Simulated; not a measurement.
**Zincblende InSb, cell of 2 atoms**

Aim: the perfect cell at several levels of theory (PBEsol, HSE06 and r²SCAN), as the reference that defects and stacks are counted from.

Program: an electronic-structure code, PAW, plane waves. These are calculated values, not measurements.

## 1. Starting point

2 atoms (1 In, 1 Sb); a = 4.610 Å, b = 4.610 Å, c = 4.610 Å, α = 60.00°, β = 60.00°, γ = 60.00°.

The runs, in order: (2) PBEsol single point at a 6×6×6 mesh, on 7 threads; (3) HSE06 single point at a 6×6×6 mesh, on 7 threads; (4) r²SCAN single point at a 6×6×6 mesh, on 7 threads.

Structure file:

```xyz
2
Lattice="0.0000 3.2600 3.2600 3.2600 0.0000 3.2600 3.2600 3.2600 0.0000" Properties=species:S:1:pos:R:3 pbc="T T T"
In    0.0000    0.0000    0.0000
Sb    1.6300    1.6300    1.6300
```

## 2. Single point with PBEsol

in.yaml

```yaml
crystal:
  lattice:
    - [0.000000, 3.260043, 3.260043]
    - [3.260043, 0.000000, 3.260043]
    - [3.260043, 3.260043, 0.000000]
  atoms:
    - { symbol: In, position: [0.000000, 0.000000, 0.000000] }
    - { symbol: Sb, position: [0.250000, 0.250000, 0.250000] }
kpoints:
  mp_grid: { grid: [6, 6, 6] }
  band_path: { path: [VBM, CBM], npoints: 2 }
hamiltonian:
  xc: pbesol
scf:
  occupations: { method: fermi_dirac, width: 0.01 }
output:
  forces: true
  eigenvalues: true
  stress: true
  populations: true
```

## 3. HSE06 single point

Changes to in.yaml since step 2:

```diff
@@ -12,3 +12,3 @@
 hamiltonian:
-  xc: pbesol
+  xc: hse06
 scf:
@@ -18,3 +18,2 @@
   eigenvalues: true
-  stress: true
   populations: true
```

## 4. r²SCAN on the same atoms

Changes to in.yaml since step 3:

```diff
@@ -12,3 +12,3 @@
 hamiltonian:
-  xc: hse06
+  xc: r2scan
 scf:
```

Q: Predict the outcome of this session. Wanted: for each run, top filled to lowest empty; gap over the zone; energy; pressure.

As calculated:

| level | time | top filled to lowest empty (eV) | gap over the zone (eV) | energy (eV/atom) | pressure (GPa) |
| --- | --- | --- | --- | --- | --- |
| PBEsol | 1 s (7 CPU threads) | none | 0.00 | -5966.8132 | 0.05 |
| HSE06 | 2 min (7 CPU threads) | 0.37 | 0.37 | -6045.4422 | - |
| r²SCAN | 1.6 s (7 CPU threads) | 0.12 | 0.12 | -6055.7096 | - |

**In words.** At the same k points, r²SCAN gives a spacing 0.25 eV smaller than the 0.37 eV of HSE06. Measured gap of InSb: 0.24 eV (quoted in “Electronic Structure and Epitaxy of CdTe Shells on InSb Nanowires”, 2021, arxiv:2111.05126). HSE06 gives 0.37 eV (+54.0 %). Other levels miss it by -49 % (r²SCAN). The calculated gaps hold no lattice vibrations or excitons. PBEsol leaves levels partly filled (a spacing under the smearing width does that too), while HSE06 opens a spacing of 0.37 eV. No spin–orbit coupling is included; with elements this heavy it would shift the edges.

**Sources of the measured values.**

“Electronic Structure and Epitaxy of CdTe Shells on InSb Nanowires”, 2021, arxiv:2111.05126 quotes, for a bulk crystal of InSb: band gap 0.24 eV.

Wall times with 2 atoms in the input: PBEsol single point, 1 s; r2SCAN single point, 1.6 s; HSE06 single point, 2 min. They ran on 7 threads (processor not recorded). This isn't a like-for-like benchmark. The program was a development build.
